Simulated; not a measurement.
# ZrHO (doublet): PBE, BLYP, r2SCAN, B97M-V, PBE0, B3LYP, wB97M-V over vertical spin and charge gaps, def2-QZVPP

Aim: run ZrHO (doublet) with these functionals over vertical spin and charge gaps, and hold them against the top wave-function level at the same points.

Method: def2-QZVPP, all electrons in the functionals; program: unnamed code, Gaussian basis.

Plan: PBE, BLYP, r2SCAN, B97M-V, PBE0, B3LYP, wB97M-V, at charge 0, doublet; charge 0, quartet; charge 1, singlet; charge 1, triplet.

2 further runs of the same task are left out: 2 set aside as unsound or not needed. Runs told in other sessions of the task aren't counted.

### Step 1. What is computed

The geometry is a PBE0/def2-TZVP stationary point (not a proven minimum). No spin-orbit coupling is included. Elements past krypton take def2 core potentials.

3 atoms, charge 0, spin multiplicity 2.

Atoms are counted from 1 here; the program's logs count them from 0.

Bond lengths: Zr1–O2 1.720 Å, Zr1–H3 1.858 Å. Angles: O2–Zr1–H3 103.4°.

Coordinates:

```xyz
3
charge 0, multiplicity 2
Zr    0.00000   -0.03530    0.24833
O     0.00000    0.09194   -1.46704
H     0.00000    1.73547    0.81144
```

No dispersion term is added; B97M-V, wB97M-V hold VV10 nonlocal correlation. B3LYP takes the VWN-RPA correlation.

The geometry shown and the zero of energy belong to the point charge 0, doublet. The yardstick, UCCSD(T), and other wave-function levels (R restricted, U unrestricted, valence and pair active spaces) come from earlier runs.

### Step 2. PBE, charge 0, doublet

Contents of in.yaml:

```yaml
crystal:
  periodic: [false, false, false]
  atoms:
    - {symbol: Zr, position_ang: [0.000000, -0.035300, 0.248333]}
    - {symbol: O, position_ang: [0.000000, 0.091937, -1.467045]}
    - {symbol: H, position_ang: [0.000000, 1.735473, 0.811435]}
basis:
  gaussian: {orbitals: "def2-QZVPP.json"}
magnetization: {spin_polarized: true, initial_magnetization: 1}
hamiltonian: {xc: {name: PBE}}
output: {orbitals: {seedname: orbitals}}
```

Started as:

```bash
$ dft run in.yaml --threads 2 --pin off --events-out ev --progress --plain --max-ram 15360MiB --backend cuda --devices 0, --max-vram 18GiB
```

What it wrote, shortened:

```text
Functional definition: PBE
  name "PBE"
  cite "Perdew, Burke & Ernzerhof, Phys. Rev. Lett. 77, 3865 (1996) doi:10.1103/PhysRevLett.77.3865"
  parent pbe
[...]
614 factors; their error is unknown
[...]
mean field -3342.69063966 eV, -122.8416152505 hartree, gradient 8.8e-6 eV, S^2 0.753068; 5 other end points of the search recorded, 0 dependent functions left out
reference -3342.69069058 eV, -122.8416171216 hartree; 11, 10 occupied and 157, 158 virtual orbitals, 614 factors
Total energy: -3342.69069058 eV, -122.8416171216 hartree
```

It took 7.5 s on 1 × H100 (card shared with other runs) with 2 threads of AMD EPYC 7R13, shared host; peak host memory 0.8 GiB.

From the report: ⟨S²⟩ of the determinant 0.753 (pure doublet: 0.75).

### Step 3. PBE, charge 0, quartet

Edit in.yaml of step 2 so:

```diff
@@ -8,3 +8,3 @@
   gaussian: {orbitals: "def2-QZVPP.json"}
-magnetization: {spin_polarized: true, initial_magnetization: 1}
+magnetization: {spin_polarized: true, initial_magnetization: 3}
 hamiltonian: {xc: {name: PBE}}
```

Same command.

What it wrote, shortened:

```text
Functional definition: PBE
  name "PBE"
  cite "Perdew, Burke & Ernzerhof, Phys. Rev. Lett. 77, 3865 (1996) doi:10.1103/PhysRevLett.77.3865"
  parent pbe
[...]
614 factors; their error is unknown
[...]
mean field -3339.17612151 eV, -122.7124590905 hartree, gradient 4.3e-6 eV, S^2 3.757680; 10 other end points of the search recorded, 0 dependent functions left out
reference -3339.17617346 eV, -122.7124609998 hartree; 12, 9 occupied and 156, 159 virtual orbitals, 614 factors
Total energy: -3339.17617346 eV, -122.7124609998 hartree
```

It took 7 s on 1 × H100 (card shared with other runs) with 2 threads of AMD EPYC 7R13, shared host; peak host memory 0.83 GiB.

From the report: ⟨S²⟩ of the determinant 3.758 (pure quartet: 3.75).

From charge 0, doublet: +339.1 kJ/mol.

### Step 4. PBE, charge 1, singlet

Edit in.yaml of step 3 so:

```diff
@@ -8,3 +8,3 @@
   gaussian: {orbitals: "def2-QZVPP.json"}
-magnetization: {spin_polarized: true, initial_magnetization: 3}
+total_charge: 1
 hamiltonian: {xc: {name: PBE}}
```

Same command.

What it wrote, shortened:

```text
Functional definition: PBE
  name "PBE"
  cite "Perdew, Burke & Ernzerhof, Phys. Rev. Lett. 77, 3865 (1996) doi:10.1103/PhysRevLett.77.3865"
  parent pbe
[...]
614 factors; their error is unknown
[...]
mean field -3335.59516974 eV, -122.5808615405 hartree, gradient 1.4e-5 eV, S^2 0.000000; 0 other end points of the search recorded, 0 dependent functions left out
reference -3335.59521013 eV, -122.5808630247 hartree; 10, 10 occupied and 158, 158 virtual orbitals, 614 factors
Total energy: -3335.59521013 eV, -122.5808630247 hartree
```

Wall time 1.1 s (1 × H100 (card shared with other runs) with 2 threads of AMD EPYC 7R13, shared host); peak host memory 0.77 GiB.

From charge 0, doublet: +684.6 kJ/mol.

### Step 5. PBE, charge 1, triplet

Edit in.yaml of step 4 so:

```diff
@@ -9,2 +9,3 @@
 total_charge: 1
+magnetization: {spin_polarized: true, initial_magnetization: 2}
 hamiltonian: {xc: {name: PBE}}
```

Launched as before.

What it wrote, shortened:

```text
Functional definition: PBE
  name "PBE"
  cite "Perdew, Burke & Ernzerhof, Phys. Rev. Lett. 77, 3865 (1996) doi:10.1103/PhysRevLett.77.3865"
  parent pbe
[...]
614 factors; their error is unknown
[...]
mean field -3332.79265202 eV, -122.4778709139 hartree, gradient 3.7e-6 eV, S^2 2.005974; 11 other end points of the search recorded, 0 dependent functions left out
reference -3332.79269891 eV, -122.4778726371 hartree; 11, 9 occupied and 157, 159 virtual orbitals, 614 factors
Total energy: -3332.79269891 eV, -122.4778726371 hartree
```

Run time: 4.1 s. Hardware: 1 × H100 (card shared with other runs) with 2 threads of AMD EPYC 7R13, shared host; peak host memory 0.8 GiB.

From the report: ⟨S²⟩ of the determinant 2.006 (pure triplet: 2.00).

From charge 0, doublet: +955.0 kJ/mol.

### Step 6. BLYP, charge 0, doublet

Edit in.yaml of step 5 so:

```diff
@@ -8,5 +8,3 @@
   gaussian: {orbitals: "def2-QZVPP.json"}
-total_charge: 1
-magnetization: {spin_polarized: true, initial_magnetization: 2}
-hamiltonian: {xc: {name: PBE}}
-output: {orbitals: {seedname: orbitals}}
+magnetization: {spin_polarized: true, initial_magnetization: 1}
+hamiltonian: {xc: {name: BLYP}}
```

Same command.

What it wrote, shortened:

```text
Functional definition: BLYP
  name "BLYP"
  cite "Becke, Phys. Rev. A 38, 3098 (1988) doi:10.1103/PhysRevA.38.3098"
  cite "Lee, Yang & Parr, Phys. Rev. B 37, 785 (1988) doi:10.1103/PhysRevB.37.785"
[...]
614 factors; their error is unknown
[...]
mean field -3343.61059095 eV, -122.8754228368 hartree, gradient 2.8e-5 eV, S^2 0.751782; 4 other end points of the search recorded, 0 dependent functions left out
reference -3343.61088073 eV, -122.8754334860 hartree; 11, 10 occupied and 157, 158 virtual orbitals, 614 factors
Total energy: -3343.61088073 eV, -122.8754334860 hartree
```

Wall time 7.5 s (1 × H100 (card shared with other runs) with 2 threads of AMD EPYC 7R13, shared host); peak host memory 0.8 GiB.

From the report: ⟨S²⟩ of the determinant 0.752 (pure doublet: 0.75).

### Step 7. BLYP, charge 0, quartet

Edit in.yaml of step 6 so:

```diff
@@ -8,3 +8,3 @@
   gaussian: {orbitals: "def2-QZVPP.json"}
-magnetization: {spin_polarized: true, initial_magnetization: 1}
+magnetization: {spin_polarized: true, initial_magnetization: 3}
 hamiltonian: {xc: {name: BLYP}}
```

The command is unchanged.

What it wrote, shortened:

```text
Functional definition: BLYP
  name "BLYP"
  cite "Becke, Phys. Rev. A 38, 3098 (1988) doi:10.1103/PhysRevA.38.3098"
  cite "Lee, Yang & Parr, Phys. Rev. B 37, 785 (1988) doi:10.1103/PhysRevB.37.785"
[...]
614 factors; their error is unknown
[...]
mean field -3339.94329868 eV, -122.7406523317 hartree, gradient 5.2e-6 eV, S^2 3.754899; 8 other end points of the search recorded, 0 dependent functions left out
reference -3339.94358475 eV, -122.7406628445 hartree; 12, 9 occupied and 156, 159 virtual orbitals, 614 factors
Total energy: -3339.94358475 eV, -122.7406628445 hartree
```

Run time: 7 s. Hardware: 1 × H100 (card shared with other runs) with 2 threads of AMD EPYC 7R13, shared host; peak host memory 0.84 GiB.

From the report: ⟨S²⟩ of the determinant 3.755 (pure quartet: 3.75).

From charge 0, doublet: +353.8 kJ/mol.

### Step 8. BLYP, charge 1, singlet

Edit in.yaml of step 7 so:

```diff
@@ -8,3 +8,3 @@
   gaussian: {orbitals: "def2-QZVPP.json"}
-magnetization: {spin_polarized: true, initial_magnetization: 3}
+total_charge: 1
 hamiltonian: {xc: {name: BLYP}}
```

The command is unchanged.

What it wrote, shortened:

```text
Functional definition: BLYP
  name "BLYP"
  cite "Becke, Phys. Rev. A 38, 3098 (1988) doi:10.1103/PhysRevA.38.3098"
  cite "Lee, Yang & Parr, Phys. Rev. B 37, 785 (1988) doi:10.1103/PhysRevB.37.785"
[...]
614 factors; their error is unknown
[...]
mean field -3336.52432353 eV, -122.6150073123 hartree, gradient 8.7e-6 eV, S^2 0.000000; 0 other end points of the search recorded, 0 dependent functions left out
reference -3336.52460866 eV, -122.6150177907 hartree; 10, 10 occupied and 158, 158 virtual orbitals, 614 factors
Total energy: -3336.52460866 eV, -122.6150177907 hartree
```

Wall time 1.4 s (1 × H100 (card shared with other runs) with 2 threads of AMD EPYC 7R13, shared host); peak host memory 0.76 GiB.

From charge 0, doublet: +683.7 kJ/mol.

### Step 9. BLYP, charge 1, triplet

Edit in.yaml of step 8 so:

```diff
@@ -9,2 +9,3 @@
 total_charge: 1
+magnetization: {spin_polarized: true, initial_magnetization: 2}
 hamiltonian: {xc: {name: BLYP}}
```

Same command.

What it wrote, shortened:

```text
Functional definition: BLYP
  name "BLYP"
  cite "Becke, Phys. Rev. A 38, 3098 (1988) doi:10.1103/PhysRevA.38.3098"
  cite "Lee, Yang & Parr, Phys. Rev. B 37, 785 (1988) doi:10.1103/PhysRevB.37.785"
[...]
614 factors; their error is unknown
[...]
mean field -3333.62825698 eV, -122.5085788295 hartree, gradient 8.2e-6 eV, S^2 2.004461; 13 other end points of the search recorded, 0 dependent functions left out
reference -3333.62855123 eV, -122.5085896433 hartree; 11, 9 occupied and 157, 159 virtual orbitals, 614 factors
Total energy: -3333.62855123 eV, -122.5085896433 hartree
```

Wall time 5.5 s (1 × H100 (card shared with other runs) with 2 threads of AMD EPYC 7R13, shared host); peak host memory 0.83 GiB.

From the report: ⟨S²⟩ of the determinant 2.004 (pure triplet: 2.00).

From charge 0, doublet: +963.1 kJ/mol.

### Step 10. r2SCAN, charge 0, doublet

Edit in.yaml of step 9 so:

```diff
@@ -8,4 +8,3 @@
   gaussian: {orbitals: "def2-QZVPP.json"}
-total_charge: 1
-magnetization: {spin_polarized: true, initial_magnetization: 2}
-hamiltonian: {xc: {name: BLYP}}
+magnetization: {spin_polarized: true, initial_magnetization: 1}
+hamiltonian: {xc: {name: r2SCAN}}
```

Same command.

What it wrote, shortened:

```text
Functional definition: r2SCAN
  name "r2SCAN"
  cite "Furness, Kaplan, Ning, Perdew & Sun, J. Phys. Chem. Lett. 11, 8208 (2020) doi:10.1021/acs.jpclett.0c02405"
  cite "Furness, Kaplan, Ning, Perdew & Sun, J. Phys. Chem. Lett. 11, 9248 (2020) doi:10.1021/acs.jpclett.0c03077"
  parent r2scan
[...]
614 factors; their error is unknown
[...]
mean field -3343.92405933 eV, -122.8869425873 hartree, gradient 5.8e-6 eV, S^2 0.755862; 5 other end points of the search recorded, 0 dependent functions left out
reference -3343.92408430 eV, -122.8869435048 hartree; 11, 10 occupied and 157, 158 virtual orbitals, 614 factors
Total energy: -3343.92408430 eV, -122.8869435048 hartree
```

It took 13 s on 1 × H100 (card shared with other runs) with 2 threads of AMD EPYC 7R13, shared host; peak host memory 0.83 GiB.

From the report: ⟨S²⟩ of the determinant 0.756 (pure doublet: 0.75).

### Step 11. r2SCAN, charge 0, quartet

Edit in.yaml of step 10 so:

```diff
@@ -8,3 +8,3 @@
   gaussian: {orbitals: "def2-QZVPP.json"}
-magnetization: {spin_polarized: true, initial_magnetization: 1}
+magnetization: {spin_polarized: true, initial_magnetization: 3}
 hamiltonian: {xc: {name: r2SCAN}}
```

Launched as before.

What it wrote, shortened:

```text
Functional definition: r2SCAN
  name "r2SCAN"
  cite "Furness, Kaplan, Ning, Perdew & Sun, J. Phys. Chem. Lett. 11, 8208 (2020) doi:10.1021/acs.jpclett.0c02405"
  cite "Furness, Kaplan, Ning, Perdew & Sun, J. Phys. Chem. Lett. 11, 9248 (2020) doi:10.1021/acs.jpclett.0c03077"
  parent r2scan
[...]
614 factors; their error is unknown
[...]
mean field -3340.46566788 eV, -122.7598490456 hartree, gradient 4.8e-6 eV, S^2 3.762127; 11 other end points of the search recorded, 0 dependent functions left out
reference -3340.46569479 eV, -122.7598500346 hartree; 12, 9 occupied and 156, 159 virtual orbitals, 614 factors
Total energy: -3340.46569479 eV, -122.7598500346 hartree
```

It took 10 s on 1 × H100 (card shared with other runs) with 2 threads of AMD EPYC 7R13, shared host; peak host memory 0.86 GiB.

From the report: ⟨S²⟩ of the determinant 3.762 (pure quartet: 3.75).

From charge 0, doublet: +333.7 kJ/mol.

### Step 12. r2SCAN, charge 1, singlet

Edit in.yaml of step 11 so:

```diff
@@ -8,3 +8,3 @@
   gaussian: {orbitals: "def2-QZVPP.json"}
-magnetization: {spin_polarized: true, initial_magnetization: 3}
+total_charge: 1
 hamiltonian: {xc: {name: r2SCAN}}
```

Launched as before.

What it wrote, shortened:

```text
Functional definition: r2SCAN
  name "r2SCAN"
  cite "Furness, Kaplan, Ning, Perdew & Sun, J. Phys. Chem. Lett. 11, 8208 (2020) doi:10.1021/acs.jpclett.0c02405"
  cite "Furness, Kaplan, Ning, Perdew & Sun, J. Phys. Chem. Lett. 11, 9248 (2020) doi:10.1021/acs.jpclett.0c03077"
  parent r2scan
[...]
614 factors; their error is unknown
[...]
mean field -3336.79525839 eV, -122.6249639846 hartree, gradient 2.0e-5 eV, S^2 0.000000; 0 other end points of the search recorded, 0 dependent functions left out
reference -3336.79527074 eV, -122.6249644387 hartree; 10, 10 occupied and 158, 158 virtual orbitals, 614 factors
Total energy: -3336.79527074 eV, -122.6249644387 hartree
```

Run time: 1.5 s. Hardware: 1 × H100 (card shared with other runs) with 2 threads of AMD EPYC 7R13, shared host; peak host memory 0.79 GiB.

From charge 0, doublet: +687.8 kJ/mol.

### Step 13. r2SCAN, charge 1, triplet

Edit in.yaml of step 12 so:

```diff
@@ -9,2 +9,3 @@
 total_charge: 1
+magnetization: {spin_polarized: true, initial_magnetization: 2}
 hamiltonian: {xc: {name: r2SCAN}}
```

The command is unchanged.

What it wrote, shortened:

```text
Functional definition: r2SCAN
  name "r2SCAN"
  cite "Furness, Kaplan, Ning, Perdew & Sun, J. Phys. Chem. Lett. 11, 8208 (2020) doi:10.1021/acs.jpclett.0c02405"
  cite "Furness, Kaplan, Ning, Perdew & Sun, J. Phys. Chem. Lett. 11, 9248 (2020) doi:10.1021/acs.jpclett.0c03077"
  parent r2scan
[...]
614 factors; their error is unknown
[...]
mean field -3334.10727801 eV, -122.5261825278 hartree, gradient 7.8e-6 eV, S^2 2.009358; 11 other end points of the search recorded, 0 dependent functions left out
reference -3334.10729479 eV, -122.5261831446 hartree; 11, 9 occupied and 157, 159 virtual orbitals, 614 factors
Total energy: -3334.10729479 eV, -122.5261831446 hartree
```

Run time: 6 s. Hardware: 1 × H100 (card shared with other runs) with 2 threads of AMD EPYC 7R13, shared host; peak host memory 0.86 GiB.

From the report: ⟨S²⟩ of the determinant 2.009 (pure triplet: 2.00).

From charge 0, doublet: +947.2 kJ/mol.

### Step 14. B97M-V, charge 0, doublet

Edit in.yaml of step 13 so:

```diff
@@ -8,4 +8,3 @@
   gaussian: {orbitals: "def2-QZVPP.json"}
-total_charge: 1
-magnetization: {spin_polarized: true, initial_magnetization: 2}
-hamiltonian: {xc: {name: r2SCAN}}
+magnetization: {spin_polarized: true, initial_magnetization: 1}
+hamiltonian: {xc: {name: B97M-V}}
```

Same command.

What it wrote, shortened:

```text
Functional definition: B97M-V
  name "B97M-V"
  cite "Mardirossian & Head-Gordon, J. Chem. Phys. 142, 074111 (2015) doi:10.1063/1.4907719"
  cite "Becke, J. Chem. Phys. 107, 8554 (1997) doi:10.1063/1.475007"
  cite "Vydrov & Van Voorhis, J. Chem. Phys. 133, 244103 (2010) doi:10.1063/1.3521275"
  # Of w^i u^j: cxij and so on, Table III.
[...]
  gx(w, u) = cx00 + cx01*u + cx02*u^2 + (cx10 + cx11*u)*w
[...]
  gos(w, u) = cos00 + cos01*u + cos03*u^3 + cos10*w + cos32*w^3*u^2
[...]
      + integral(e_c_pw_mod_opposite_spin*gos(b97_w_opposite, b97_u_opposite)) + vv10(b, c)
614 factors; their error is unknown
[...]
mean field -3343.95263317 eV, -122.8879926563 hartree, gradient 2.6e-5 eV, S^2 0.757354; 5 other end points of the search recorded, 0 dependent functions left out
reference -3343.95270751 eV, -122.8879953884 hartree; 11, 10 occupied and 157, 158 virtual orbitals, 614 factors
Total energy: -3343.95270751 eV, -122.8879953884 hartree
```

Wall time 6.5 s (1 × H100 (card shared with other runs) with 2 threads of AMD EPYC 7R13, shared host); peak host memory 0.94 GiB.

From the report: ⟨S²⟩ of the determinant 0.757 (pure doublet: 0.75).

### Step 15. B97M-V, charge 0, quartet

Edit in.yaml of step 14 so:

```diff
@@ -8,3 +8,3 @@
   gaussian: {orbitals: "def2-QZVPP.json"}
-magnetization: {spin_polarized: true, initial_magnetization: 1}
+magnetization: {spin_polarized: true, initial_magnetization: 3}
 hamiltonian: {xc: {name: B97M-V}}
```

Launched as before.

What it wrote, shortened:

```text
Functional definition: B97M-V
  name "B97M-V"
  cite "Mardirossian & Head-Gordon, J. Chem. Phys. 142, 074111 (2015) doi:10.1063/1.4907719"
  cite "Becke, J. Chem. Phys. 107, 8554 (1997) doi:10.1063/1.475007"
  cite "Vydrov & Van Voorhis, J. Chem. Phys. 133, 244103 (2010) doi:10.1063/1.3521275"
  # Of w^i u^j: cxij and so on, Table III.
[...]
  gx(w, u) = cx00 + cx01*u + cx02*u^2 + (cx10 + cx11*u)*w
[...]
  gos(w, u) = cos00 + cos01*u + cos03*u^3 + cos10*w + cos32*w^3*u^2
[...]
      + integral(e_c_pw_mod_opposite_spin*gos(b97_w_opposite, b97_u_opposite)) + vv10(b, c)
614 factors; their error is unknown
[...]
mean field -3340.11740456 eV, -122.7470506048 hartree, gradient 8.5e-6 eV, S^2 3.758709; 8 other end points of the search recorded, 0 dependent functions left out
reference -3340.11747908 eV, -122.7470533433 hartree; 12, 9 occupied and 156, 159 virtual orbitals, 614 factors
Total energy: -3340.11747908 eV, -122.7470533433 hartree
```

It took 21 s on 1 × H100 (card shared with other runs) with 2 threads of AMD EPYC 7R13, shared host; peak host memory 0.95 GiB.

From the report: ⟨S²⟩ of the determinant 3.759 (pure quartet: 3.75).

From charge 0, doublet: +370.0 kJ/mol.

### Step 16. B97M-V, charge 1, singlet

Edit in.yaml of step 15 so:

```diff
@@ -8,3 +8,3 @@
   gaussian: {orbitals: "def2-QZVPP.json"}
-magnetization: {spin_polarized: true, initial_magnetization: 3}
+total_charge: 1
 hamiltonian: {xc: {name: B97M-V}}
```

The command is unchanged.

What it wrote, shortened:

```text
Functional definition: B97M-V
  name "B97M-V"
  cite "Mardirossian & Head-Gordon, J. Chem. Phys. 142, 074111 (2015) doi:10.1063/1.4907719"
  cite "Becke, J. Chem. Phys. 107, 8554 (1997) doi:10.1063/1.475007"
  cite "Vydrov & Van Voorhis, J. Chem. Phys. 133, 244103 (2010) doi:10.1063/1.3521275"
  # Of w^i u^j: cxij and so on, Table III.
[...]
  gx(w, u) = cx00 + cx01*u + cx02*u^2 + (cx10 + cx11*u)*w
[...]
  gos(w, u) = cos00 + cos01*u + cos03*u^3 + cos10*w + cos32*w^3*u^2
[...]
      + integral(e_c_pw_mod_opposite_spin*gos(b97_w_opposite, b97_u_opposite)) + vv10(b, c)
614 factors; their error is unknown
[...]
mean field -3336.84467848 eV, -122.6267801395 hartree, gradient 3.9e-5 eV, S^2 0.000000; 0 other end points of the search recorded, 0 dependent functions left out
reference -3336.84473670 eV, -122.6267822790 hartree; 10, 10 occupied and 158, 158 virtual orbitals, 614 factors
Total energy: -3336.84473670 eV, -122.6267822790 hartree
```

It took 1.4 s on 1 × H100 (card shared with other runs) with 2 threads of AMD EPYC 7R13, shared host; peak host memory 0.81 GiB.

From charge 0, doublet: +685.8 kJ/mol.

### Step 17. B97M-V, charge 1, triplet

Edit in.yaml of step 16 so:

```diff
@@ -9,2 +9,3 @@
 total_charge: 1
+magnetization: {spin_polarized: true, initial_magnetization: 2}
 hamiltonian: {xc: {name: B97M-V}}
```

The command is unchanged.

What it wrote, shortened:

```text
Functional definition: B97M-V
  name "B97M-V"
  cite "Mardirossian & Head-Gordon, J. Chem. Phys. 142, 074111 (2015) doi:10.1063/1.4907719"
  cite "Becke, J. Chem. Phys. 107, 8554 (1997) doi:10.1063/1.475007"
  cite "Vydrov & Van Voorhis, J. Chem. Phys. 133, 244103 (2010) doi:10.1063/1.3521275"
  # Of w^i u^j: cxij and so on, Table III.
[...]
  gx(w, u) = cx00 + cx01*u + cx02*u^2 + (cx10 + cx11*u)*w
[...]
  gos(w, u) = cos00 + cos01*u + cos03*u^3 + cos10*w + cos32*w^3*u^2
[...]
      + integral(e_c_pw_mod_opposite_spin*gos(b97_w_opposite, b97_u_opposite)) + vv10(b, c)
614 factors; their error is unknown
[...]
mean field -3333.78392485 eV, -122.5142995184 hartree, gradient 9.6e-6 eV, S^2 2.009159; 11 other end points of the search recorded, 0 dependent functions left out
reference -3333.78399181 eV, -122.5143019790 hartree; 11, 9 occupied and 157, 159 virtual orbitals, 614 factors
Total energy: -3333.78399181 eV, -122.5143019790 hartree
```

Run time: 9 s. Hardware: 1 × H100 (card shared with other runs) with 2 threads of AMD EPYC 7R13, shared host; peak host memory 0.96 GiB.

From the report: ⟨S²⟩ of the determinant 2.009 (pure triplet: 2.00).

From charge 0, doublet: +981.1 kJ/mol.

### Step 18. PBE0, charge 0, doublet

Edit in.yaml of step 17 so:

```diff
@@ -8,4 +8,4 @@
   gaussian: {orbitals: "def2-QZVPP.json"}
-total_charge: 1
-magnetization: {spin_polarized: true, initial_magnetization: 2}
-hamiltonian: {xc: {name: B97M-V}}
+magnetization: {spin_polarized: true, initial_magnetization: 1}
+hamiltonian: {xc: {name: PBE0}}
+output: {orbitals: {seedname: orbitals}}
```

Same command.

What it wrote, shortened:

```text
Functional definition: PBE0
  name "PBE0"
  cite "Adamo & Barone, J. Chem. Phys. 110, 6158 (1999) doi:10.1063/1.478522"
  cite "Perdew, Burke & Ernzerhof, Phys. Rev. Lett. 77, 3865 (1996) doi:10.1103/PhysRevLett.77.3865"
  parent pbe
[...]
678 factors; their error is unknown
[...]
mean field -3341.64432516 eV, -122.8031639017 hartree, gradient 1.6e-5 eV, S^2 0.754089; 3 other end points of the search recorded, 0 dependent functions left out
reference -3341.64436272 eV, -122.8031652820 hartree; 11, 10 occupied and 157, 158 virtual orbitals, 678 factors
Total energy: -3341.64436272 eV, -122.8031652820 hartree
```

Run time: 2.7 s. Hardware: 1 × H100 (card shared with other runs) with 2 threads of AMD EPYC 7R13, shared host; peak host memory 0.82 GiB.

From the report: ⟨S²⟩ of the determinant 0.754 (pure doublet: 0.75).

(Part 1 of 2 ends here.)
